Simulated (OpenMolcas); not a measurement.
# Os⁶⁺ among point charges: CASSCF and CASPT2 levels and susceptibility

Aim: the splitting of the states of Os⁶⁺ in the field of 4 point charges, its lowest levels with spin-orbit coupling and its magnetic susceptibility.

The numbers are computed with OpenMolcas 26.06 (state-averaged CASSCF and CASPT2, spin-orbit coupling by RASSI with atomic mean-field integrals), except any that are marked as measured or tabulated.

## (1) The atom as given

```
Species                           : Os⁶⁺ (osmium, Z = 76, 70 electrons)
Basis                             : ANO-RCC-VTZP [8s7p5d3f2g1h], 104 functions
Scalar Hamiltonian                : DKH2, point nucleus
Inactive shells                   : 1s 2s 2p 3s 3p 3d 4s 4p 4d 4f 5s 5p
Active space                      : 2 electrons in 5 orbitals (5d)
Some configurations of this space : 5d²
Orbitals                          : optimised for each spin and parity, averaged over all roots
```

Outer shells as boxes (Hund's rule):

5d2
```
5d [↑ ][↑ ][  ][  ][  ]
```

The ion sits among 4 point charges of -1.5 e arranged as a tetrahedron (Td), 1.75 Å from the ion.

Each step is its own input file, run in one work folder so that later steps find the files of earlier ones. Labels, J, g values, rates, χT and fits are worked out afterwards by a script from the matrices that RASSI stores.

## (2) Basis and integrals

Input file a.inp:

```
&GATEWAY
Coord
1

Os 0.0 0.0 0.0
Basis=ANO-RCC-VTZP
Group=NoSym
NoMove
AngMom=0.0 0.0 0.0
AMFI
XField
4 Angstrom 0
1.010363 1.010363 1.010363 -1.500000
1.010363 -1.010363 -1.010363 -1.500000
-1.010363 1.010363 -1.010363 -1.500000
-1.010363 -1.010363 1.010363 -1.500000
&SEWARD
```

The log of the run:

```text
Basis set label: OS.ANO-RCC...8S7P5D3F2G1H.

      Electronic valence basis set:
      ------------------
      Associated Effective Charge  76.000000 au
      Associated Actual Charge     76.000000 au
      Nuclear Model: Point charge

      Shell  nPrim  nBasis  Cartesian Spherical Contaminant
         s      24       8        X
         p      21       7        X
         d      15       5                 X
         f      11       3                 X
         g       4       2                 X
         h       2       1                 X
                  Relativistic Douglas-Kroll-Hess integrals:
                    - DKH order of Hamiltonian: 2
                    - DKH order of Properties : 0
                  Atomic mean-field integrals
```

## (3) Reference wave functions, triplets, 10 roots

Input file a.inp:

```
&RASSCF
FileOrb=start.orb
Symmetry=1
Spin=3
nActEl=2 0 0
Inactive=34
Ras2=5
CIRoot=10 10 1
SDav=10
CIMx=300
Iter=120 100
PrWF=0.3
OrbListing=Nothing
MaxOrb=0
>>> COPY $Project.JobIph JOB001
```

start.orb holds the contracted functions of the basis, ordered by shell, or the orbitals of the step before.

The log of the run:

```text
Wave function specifications:
      -----------------------------

      Number of closed shell electrons          68
      Number of electrons in active shells       2
      Max number of holes in RAS1 space          0
      Max nr of electrons in RAS3 space          0
      Number of inactive orbitals               34
      Number of active orbitals                  5
      Number of secondary orbitals              65
      Spin quantum number                      1.0
      State symmetry                             1
Orbital specifications:
      -----------------------

      Symmetry species                           1
                                                 a
      Frozen orbitals                            0
      Inactive orbitals                         34
      Active orbitals                            5
      RAS1 orbitals                              0
      RAS2 orbitals                              5
      RAS3 orbitals                              0
      Secondary orbitals                        65
      Deleted orbitals                           0
      Number of basis functions                104
      Number of CSFs                            10
      Number of root(s) required                10
      Iter CI   SX   CI       RASSCF       Energy    max ROT     max BLB   max BLB  Level Ln srch  Step   QN
          iter iter root      energy       change     param      element    value   shift minimum  type update
 Nr of preliminary CI iterations:   1
      Total energies have been shifted. Add               -17000.00 au
        1   1   13    0  -240.12501040    0.00E+00   2.85E-01*  34  45 1  4.50E-01*  0.00   0.00    SX    NO
        2   1   12    0  -240.54273921   -4.18E-01* -2.32E-02   27  65 1 -2.49E-01*  0.00   0.00    SX    NO
        3   1   11    0  -240.55763779   -1.49E-02*  1.57E-02   25  70 1 -2.14E-01*  0.00   0.00    SX    NO
        4   1   11    0  -240.56587759   -8.24E-03*  1.46E-02   25  70 1  1.81E-01*  0.00   0.00    SX    NO
        5   1   11    0  -240.57127668   -5.40E-03*  6.39E-03   25  70 1 -1.54E-01*  0.00   0.54    LS   YES
        6   1    9    0  -240.58679695   -1.55E-02*  8.08E-04   25  63 1  8.66E-03*  0.00   1.06    QN   YES
        7   1    7    0  -240.58684523   -4.83E-05* -1.22E-04   34  48 1  1.45E-04*  0.00   0.99    QN   YES
        8   1    6    0  -240.58684527   -4.17E-08*  1.87E-05   34  35 1  2.06E-05   0.00   0.91    QN   YES
        9   1    4    0  -240.58684527   -1.76E-09   1.45E-06   34  35 1  4.81E-06   0.00   1.08    QN   YES
      Convergence after  9 iterations
       10   1    4    0  -240.58684527    3.64E-12   1.45E-06   33  38 1  5.35E-07   0.00   1.08    QN   YES
      Natural orbitals and occupation numbers for root  1
      sym 1:   0.000000  -0.000000   1.000000   0.000000   1.000000
      Natural orbitals and occupation numbers for root  2
      sym 1:   0.021185   0.978815   0.021185   0.000000   0.978815
      Natural orbitals and occupation numbers for root  3
      sym 1:   0.773482   0.226518   0.226518   0.000000   0.773482
::    RASSCF root number  1 Total energy: -17240.63078304
::    RASSCF root number  2 Total energy: -17240.60999154
::    RASSCF root number  3 Total energy: -17240.60999154
::    RASSCF root number  4 Total energy: -17240.60999154
::    RASSCF root number  5 Total energy: -17240.59453641
::    RASSCF root number  6 Total energy: -17240.59453641
::    RASSCF root number  7 Total energy: -17240.59453641
::    RASSCF root number  8 Total energy: -17240.54136194
::    RASSCF root number  9 Total energy: -17240.54136194
::    RASSCF root number 10 Total energy: -17240.54136194
```

## (4) Reference wave functions, singlets, 15 roots

Input file a.inp:

```
&RASSCF
FileOrb=start.orb
Symmetry=1
Spin=1
nActEl=2 0 0
Inactive=34
Ras2=5
CIRoot=15 15 1
SDav=15
CIMx=300
Iter=120 100
PrWF=0.3
OrbListing=Nothing
MaxOrb=0
>>> COPY $Project.JobIph JOB002
```

The log of the run:

```text
Wave function specifications:
      -----------------------------

      Number of closed shell electrons          68
      Number of electrons in active shells       2
      Max number of holes in RAS1 space          0
      Max nr of electrons in RAS3 space          0
      Number of inactive orbitals               34
      Number of active orbitals                  5
      Number of secondary orbitals              65
      Spin quantum number                      0.0
      State symmetry                             1
Orbital specifications:
      -----------------------

      Symmetry species                           1
                                                 a
      Frozen orbitals                            0
      Inactive orbitals                         34
      Active orbitals                            5
      RAS1 orbitals                              0
      RAS2 orbitals                              5
      RAS3 orbitals                              0
      Secondary orbitals                        65
      Deleted orbitals                           0
      Number of basis functions                104
      Number of CSFs                            15
      Number of root(s) required                15
      Iter CI   SX   CI       RASSCF       Energy    max ROT     max BLB   max BLB  Level Ln srch  Step   QN
          iter iter root      energy       change     param      element    value   shift minimum  type update
 Nr of preliminary CI iterations:   1
      Total energies have been shifted. Add               -17000.00 au
        1   1    9    0  -240.52123971    0.00E+00  -8.66E-03   37  54 1 -4.20E-03*  0.00   0.00    SX    NO
        2   1    9    0  -240.52138712   -1.47E-04*  1.46E-03   34  46 1 -2.04E-03*  0.00   0.00    SX    NO
        3   1    8    0  -240.52139146   -4.34E-06*  4.16E-04   26  65 1 -1.55E-03*  0.00   0.00    SX    NO
        4   1    7    0  -240.52139200   -5.43E-07*  1.77E-04   30  70 1 -1.38E-03*  0.00   0.00    SX    NO
        5   1    7    0  -240.52139232   -3.22E-07*  8.20E-05   30  70 1  1.21E-03*  0.00   0.54    LS   YES
        6   1    6    0  -240.52139328   -9.60E-07*  1.66E-05   34  46 1 -8.36E-06   0.00   1.00    QN   YES
        7   1    5    0  -240.52139328   -5.20E-10  -2.72E-06   18  49 1 -1.51E-06   0.00   0.83    QN   YES
      Convergence after  7 iterations
        8   1    5    0  -240.52139328   -1.09E-11  -2.72E-06   31  42 1  1.38E-07   0.00   0.83    QN   YES
      Natural orbitals and occupation numbers for root  1
      sym 1:   0.923159   0.093036   0.004687   0.055959   0.923159
      Natural orbitals and occupation numbers for root  2
      sym 1:   0.923159   0.009419   0.097767   0.046495   0.923159
      Natural orbitals and occupation numbers for root  3
      sym 1:   0.675799   0.311193   0.572075   0.417269   0.023664
::    RASSCF root number  1 Total energy: -17240.56600932
::    RASSCF root number  2 Total energy: -17240.56600932
::    RASSCF root number  3 Total energy: -17240.54805161
::    RASSCF root number  4 Total energy: -17240.54805161
::    RASSCF root number  5 Total energy: -17240.54805161
::    RASSCF root number  6 Total energy: -17240.53112647
::    RASSCF root number  7 Total energy: -17240.52424143
::    RASSCF root number  8 Total energy: -17240.52424143
::    RASSCF root number  9 Total energy: -17240.52424143
::    RASSCF root number 10 Total energy: -17240.51188516
::    RASSCF root number 11 Total energy: -17240.51188516
::    RASSCF root number 12 Total energy: -17240.50975279
::    RASSCF root number 13 Total energy: -17240.50975279
::    RASSCF root number 14 Total energy: -17240.50975279
::    RASSCF root number 15 Total energy: -17240.38784632
```

## (5) RASSI: spin-orbit coupling between the states

Input file a.inp:

```
&RASSI
NrOfJobIphs=2 10 15
1 2 3 4 5 6 7 8 9 10
1 2 3 4 5 6 7 8 9 10 11 12 13 14 15
IphNames
JOB001
JOB002
EJob
SpinOrbit
DIPRint=1.0
SOCoupling=1000.0
Subsets=2
Property=9
'ANGMOM' 1 'ANGMOM' 2 'ANGMOM' 3 'MLTPL  1' 1 'MLTPL  1' 2 'MLTPL  1' 3
'AMFI' 1 'AMFI' 2 'AMFI' 3
SOProperty=3
'ANGMOM' 1 'ANGMOM' 2 'ANGMOM' 3
```

The log of the run:

```text
SPIN-FREE ENERGIES:
  (Shifted by EMIN (a.u.) =     -17240.6307830365)

 SF State       Relative EMIN(au)   Rel lowest level(eV)    D:o, cm**(-1)      L_eff

     1             0.0000000000        0.0000000000              0.0000         3.0
     2             0.0207914958        0.5657654225           4563.2059         3.0
     3             0.0207914958        0.5657654225           4563.2059         3.0
     4             0.0207914958        0.5657654225           4563.2059         3.0
     5             0.0362466305        0.9863210624           7955.2159         3.0
     6             0.0362466305        0.9863210624           7955.2159         3.0
     7             0.0362466305        0.9863210624           7955.2159         3.0
    11             0.0647737148        1.7625825710          14216.1872         2.4
    12             0.0647737148        1.7625825710          14216.1872         2.4
    13             0.0827314240        2.2512367321          18157.4488         2.2
    14             0.0827314240        2.2512367321          18157.4488         2.2
    15             0.0827314240        2.2512367321          18157.4488         2.2
    10             0.0894210984        2.4332720477          19625.6626         1.1
     8             0.0894210984        2.4332720477          19625.6626         1.1
     9             0.0894210984        2.4332720477          19625.6626         1.1
    16             0.0996565679        2.7117933621          21872.0885         3.9
    17             0.1065416112        2.8991449345          23383.1809         4.0
    18             0.1065416112        2.8991449345          23383.1809         4.0
    19             0.1065416112        2.8991449345          23383.1809         4.0
    20             0.1188978767        3.2353760462          26095.0677         3.7
    21             0.1188978767        3.2353760462          26095.0677         3.7
    22             0.1210302494        3.2934008626          26563.0694         3.9
    23             0.1210302494        3.2934008626          26563.0694         3.9
    24             0.1210302494        3.2934008626          26563.0694         3.9
    25             0.2429367184        6.6106448788          53318.4467         0.3
     Dipole printing threshold changed to   1.00000000E+00

++ Dipole transition strengths (spin-free states):
   -----------------------------------------------
     for osc. strength at least  1.00000000E+00

  ( Max oscillator strength is only    7.4877309193744116E-005 )
--
Eigenvalues of complex Hamiltonian:
   -----------------------------------
  (Shifted by EMIN (a.u.) =     -17240.6307830365)

 SO State       Relative EMIN(au)   Rel lowest level(eV)    D:o, cm**(-1)     J-value

     1            -0.0393749500        0.0000000001              0.0000         1.6
     2            -0.0393749501        0.0000000000              0.0000         1.6
     3            -0.0393749501        0.0000000000              0.0000         1.7
     4            -0.0300985218        0.2524244708           2035.9407         1.3
     5            -0.0300985218        0.2524244709           2035.9407         1.8
     6             0.0093976990        1.3271713911          10704.3592         2.4
     7             0.0122294271        1.4042266395          11325.8517         2.4
     8             0.0122294271        1.4042266397          11325.8517         2.4
     9             0.0122294271        1.4042266396          11325.8517         2.4
    10             0.0139442852        1.4508903045          11702.2195         2.1
    11             0.0139442852        1.4508903046          11702.2195         2.2
    12             0.0139442852        1.4508903046          11702.2195         2.8
    13             0.0433013986        2.2497380554          18145.3611         1.4
    14             0.0445827384        2.2846050897          18426.5827         3.1
    15             0.0445827384        2.2846050896          18426.5827         2.9
    16             0.0445827384        2.2846050896          18426.5827         3.2
    17             0.0522773464        2.4939860388          20115.3540         3.0
    18             0.0522773464        2.4939860389          20115.3540         3.3
    19             0.0547804917        2.5621000927          20664.7309         3.6
    20             0.0547804917        2.5621000926          20664.7309         1.6
    21             0.0547804917        2.5621000926          20664.7309         3.5
    22             0.0601737082        2.7088569895          21848.4051         1.3
    23             0.0601737082        2.7088569894          21848.4051         2.0
    24             0.0641127647        2.8160441792          22712.9281         1.2
    25             0.0641127648        2.8160441792          22712.9281         1.7
    26             0.0641127647        2.8160441792          22712.9281         1.8
    27             0.0651148701        2.8433128561          22932.8648         2.7
    28             0.0786926172        3.2127821756          25912.8358         1.1
    29             0.0786926172        3.2127821756          25912.8358         1.1
    30             0.0786926172        3.2127821756          25912.8358         1.1
    31             0.1123715831        4.1292335240          33304.5144         3.1
    32             0.1137031996        4.1654686557          33596.7705         2.5
    33             0.1137031996        4.1654686557          33596.7705         2.5
    34             0.1169772386        4.2545597971          34315.3390         3.3
    35             0.1169772386        4.2545597971          34315.3390         2.2
    36             0.1169772386        4.2545597971          34315.3390         3.7
    37             0.1220199544        4.3917790821          35422.0872         2.7
    38             0.1220199544        4.3917790821          35422.0871         2.9
    39             0.1220199544        4.3917790823          35422.0872         2.7
    40             0.1340750838        4.7198158663          38067.8822         2.4
    41             0.1340750838        4.7198158663          38067.8822         2.4
Weights of the five most important spin-orbit-free states for each spin-orbit state.

 SO State  Total energy (au)           Spin-free states, spin, and weights
 -------------------------------------------------------------------------------------------------------
    1        -0.039375       1 1.0  0.4231    3 1.0  0.1984    4 1.0  0.1259    2 1.0  0.0730   14 0.0  0.0441
    2        -0.039375       1 1.0  0.4231    2 1.0  0.1952    4 1.0  0.1946   13 0.0  0.0724    6 1.0  0.0444
    3        -0.039375       1 1.0  0.4231    3 1.0  0.1913    2 1.0  0.1291    4 1.0  0.0768   15 0.0  0.0440
    4        -0.030099       6 1.0  0.2724    3 1.0  0.1899    4 1.0  0.1874    7 1.0  0.1265    5 1.0  0.0791
    5        -0.030099       2 1.0  0.2497    5 1.0  0.2395    7 1.0  0.1922   12 0.0  0.0719    4 1.0  0.0678
    6         0.009398       3 1.0  0.3333    2 1.0  0.3333    4 1.0  0.3333    1 1.0  0.0000    6 1.0  0.0000
    7         0.012229       1 1.0  0.3648    6 1.0  0.2817    5 1.0  0.1589    7 1.0  0.1341    3 1.0  0.0203
    8         0.012229       1 1.0  0.3648    7 1.0  0.2405    6 1.0  0.1689    5 1.0  0.1652    3 1.0  0.0144
    9         0.012229       1 1.0  0.3648    5 1.0  0.2505    7 1.0  0.2000    6 1.0  0.1241    4 1.0  0.0184
   10         0.013944       3 1.0  0.3770    4 1.0  0.3699    5 1.0  0.1105    7 1.0  0.0994    2 1.0  0.0247
   11         0.013944       4 1.0  0.3715    2 1.0  0.3680    6 1.0  0.0974    5 1.0  0.0949    7 1.0  0.0343
   12         0.013944       2 1.0  0.3789    3 1.0  0.3626    6 1.0  0.1125    7 1.0  0.0928    4 1.0  0.0302
```

Time for these steps: 13 s (1 thread, shared host).

Spin-free states, with their symmetry labels:

| state | degeneracy | E (cm-1) | free-ion L (%) |
| --- | --- | --- | --- |
| 3A2 | 1 | 0 | F (100) |
| 3T2 | 3 | 4563 | F (100) |
| 3T1 | 3 | 7955 | F (98) |
| 1E | 2 | 14216 | D (82) |
| 1T2 | 3 | 18157 | D (92) |
| 3T1 | 3 | 19626 | P (98) |
| 1A1 | 1 | 21872 | G (98) |
| 1T1 | 3 | 23383 | G (100) |
| 1E | 2 | 26095 | G (82) |
| 1T2 | 3 | 26563 | G (92) |
| 1A1 | 1 | 53318 | S (98) |

With spin-orbit coupling:

```
E (cm-1)  Degeneracy  Label  2S+1
     0.0           3     T2     3
    2036           2      E     3
   10704           1     A2     3
   11326           3     T2     3
   11702           3     T1     3
   18145           1     A1     3
   18427           3     T2     3
   20115           2      E     3
   20665           3     T1     3
   21848           2      E     1
   22713           3     T2     3
   22933           1     A1     3
   25913           3     T1     3
   33305           1     A1     1
   33597           2      E     3
   34315           3     T1     1
   35422           3     T2     1
   38068           2      E     1
   38327           3     T2     1
   65457           1     A1     1
```

Powder χT (cm³ K/mol): 0.02 at 2 K, 0.02 at 5 K, 0.03 at 10 K, 0.03 at 20 K, 0.03 at 50 K, 0.05 at 100 K, 0.06 at 150 K, 0.07 at 200 K, 0.08 at 250 K, 0.09 at 300 K.

A ligand-field fit to the states below 45000 cm-1 gives 10Dq = -4532 cm-1, B = 924 cm-1 and C = 3848 cm-1 (C/B = 4.16), with a deviation of 30 cm-1.

Orbitals of the lowest block (energies include the constant potential of the surroundings):

| shell | space | energy (hartree) | mean occupation | ⟨r²⟩ (bohr²) |
| --- | --- | --- | --- | --- |
| 1s | inactive | -2724.9701 | 2.000 | 0.000402 |
| 2s | inactive | -481.2528 | 2.000 | 0.00656 |
| 2p | inactive | -421.0793 | 6.000 | 0.00545 |
| 3s | inactive | -115.2775 | 2.000 | 0.0428 |
| 3p | inactive | -97.1790 | 6.000 | 0.0435 |
| 3d | inactive | -76.0275 | 10.000 | 0.0364 |
| 4s | inactive | -26.4923 | 2.000 | 0.211 |
| 4p | inactive | -20.4147 | 6.000 | 0.238 |
| 4d | inactive | -12.5344 | 10.000 | 0.277 |
| 4f | inactive | -3.7674 | 14.000 | 0.364 |
| 5s | inactive | -5.0248 | 2.000 | 1.12 |
| 5p | inactive | -3.2723 | 6.000 | 1.43 |
| 5d | RAS2 |  | 2.000 | 2.42 |

[end of part 1 of 2]

Of two timed runs behind this, the shorter needed 13 s of wall time and the longer 30 s, on one thread (processor not recorded).
